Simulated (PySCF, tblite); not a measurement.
# decacarbon chain (C₁₀) (triplet): geometry, infrared bands and EPR parameters

What infrared bands and EPR parameters should decacarbon chain (C₁₀) (triplet) (`[C]=C=C=C=C=C=C=C=C=[C]`) show?

The runs use tblite 0.8.0 and PySCF 2.14.0, with density-fitted response routines of our own; the level of theory stands in each step. All values are computed, except where a source is named. Atoms count from 0, in the outputs and in this text.

## Step 1: The molecule as given

10 atoms, charge 0, multiplicity 3; geometry from: force field or distance geometry start.

Bonds of the start (Å): C0–C1 1.55, C1–C2 1.19, C2–C3 1.21, C3–C4 1.20, C4–C5 1.21, C5–C6 1.20, C6–C7 1.19, C7–C8 1.21, C8–C9 1.54.

## Step 2: Optimising the geometry with GFN2-xTB

The job: settings as JSON, then the geometry in Å.

```
{"job": {"kind": "relax", "xc": "GFN2-xTB", "basis": "xTB"}, "charge": 0, "multiplicity": 3}
C      4.231100     2.666800     2.707800
C      3.085000     1.925300     1.972000
C      2.216300     1.333500     1.418500
C      1.323400     0.760700     0.839900
C      0.439900     0.167600     0.289100
C     -0.447000    -0.415200    -0.287800
C     -1.324400    -0.995400    -0.855700
C     -2.201900    -1.577600    -1.414400
C     -3.085900    -2.169200    -1.984100
C     -4.227700    -2.916000    -2.707800
```

Started as:

```sh
$ OMP_NUM_THREADS=1 python probes_run.py task.json out
```

This one command runs all jobs of the session in turn.

**Question.** This job is followed by: GFN2-xTB harmonic vibrations, gas phase; PBE0-D3(BJ)/def2-SVP geometry optimisation, gas phase; UKS B3LYP, IGLO-III on C, non-relativistic, mean-field spin-orbit, GIAO. What will the session give for the following? strongest single infrared mode (GFN2-xTB); zero-point energy (GFN2-xTB); point group; rotational constants (main isotopes); D, E (B3LYP); g(iso) (B3LYP); ⟨S²⟩; largest a(iso) (averaged by class); surface potential, 1st and 99th percentile.

The runs gave:

```
                                 quantity                    value
strongest single infrared mode (GFN2-xTB)    2123 cm⁻¹, 770 km/mol
             zero-point energy (GFN2-xTB)            25.4 kcal/mol
                              point group                    Dinfh
     rotational constants (main isotopes)           0.31, 0.31 GHz
                             D, E (B3LYP)        0.302, 0.000 cm⁻¹
                           g(iso) (B3LYP)                  2.00257
                                     ⟨S²⟩       2.081 (exact 2.00)
       largest a(iso) (averaged by class)  13C on C0, C9, 12.9 MHz
    surface potential, 1st and 99th percentile       -1.49 V and 1.10 V
```

What this shows: Over 17 steps the energy fell by 4.739 eV; of the close pairs, C0–C1 changed most, 1.551 to 1.276 Å (GFN2-xTB). No mode is imaginary among the 25: a minimum at this level. The strongest single mode, at 2123 cm⁻¹, is spread over several atoms, C6, C3, C7, C2 among them. Unscaled tight-binding wavenumbers are off by several per cent, some by more. Its intensities can rank the bands wrongly. Relaxing lowered the energy by 0.203 eV in 8 steps; the close pair that moved most is C2–C3, from 1.221 to 1.280 Å (PBE0/def2-SVP). The largest spin populations lie on C0 (0.52 e), C9 (0.52 e). The isotropic g lies 0.3 ppt above the free-electron value.

**Sources of the measured values.**

Linear C₁₀: measured infrared bands

Q: Which bands are seen in the gas phase?
A: Infrared depletion spectroscopy with a free-electron laser, on a supersonic beam of clusters made by fragmenting C₆₀, gives band centres at 4.8 and 5.2 µm and a third band at 1447 cm⁻¹ [3].

Q: How is the linear chain told from the ring?
A: By comparison with density-functional spectra: the chain reproduces all three bands, while the ring fails to account for the pair near 2000 cm⁻¹ [3]. The assignment thus rests partly on calculation.

Q: What do cold matrices give?
A: In solid neon at 5 K, C₁₀ absorbs at 2075.01 ± 0.03 and 1915.85 ± 0.05 cm⁻¹, the uncertainties being statistical (95% confidence) [1]. In solid argon at 10 K, the ν₆ band of C₁₀ from laser-ablated graphite lies at 2073.6 cm⁻¹ [2].

Q: Do the values agree?
A: The upper neon line and the argon band differ by 1.4 cm⁻¹, perhaps through the change of host. Both neon lines match the gas-phase pair within its rounding.

Q: What separates them from harmonic frequencies?
A: Mainly anharmonicity, which should lower the two highest stretches by a few tens of cm⁻¹.

Sources

[1] "Production of carbon clusters $\text{C}_3$ to $\text{C}_{12}$ with a cryogenic buffer-gas beam source" (2017, arXiv:1707.03312)
[2] "Laboratory experiments on the low temperature formation of carbonaceous grains in the ISM" (2017, arXiv:1710.08445)
[3] "Infrared bands of neutral gas-phase carbon clusters in a broad spectral range" (2024, doi:10.1039/d3cp05756a)

Timing (inputs of 10 atoms), wall time on one thread of Arm Neoverse V2: PBE0-D3(BJ)/def2-SVP geometry optimisation in PySCF, 1.8 min. Time covers all that its run computed. The machines were shared with other jobs.
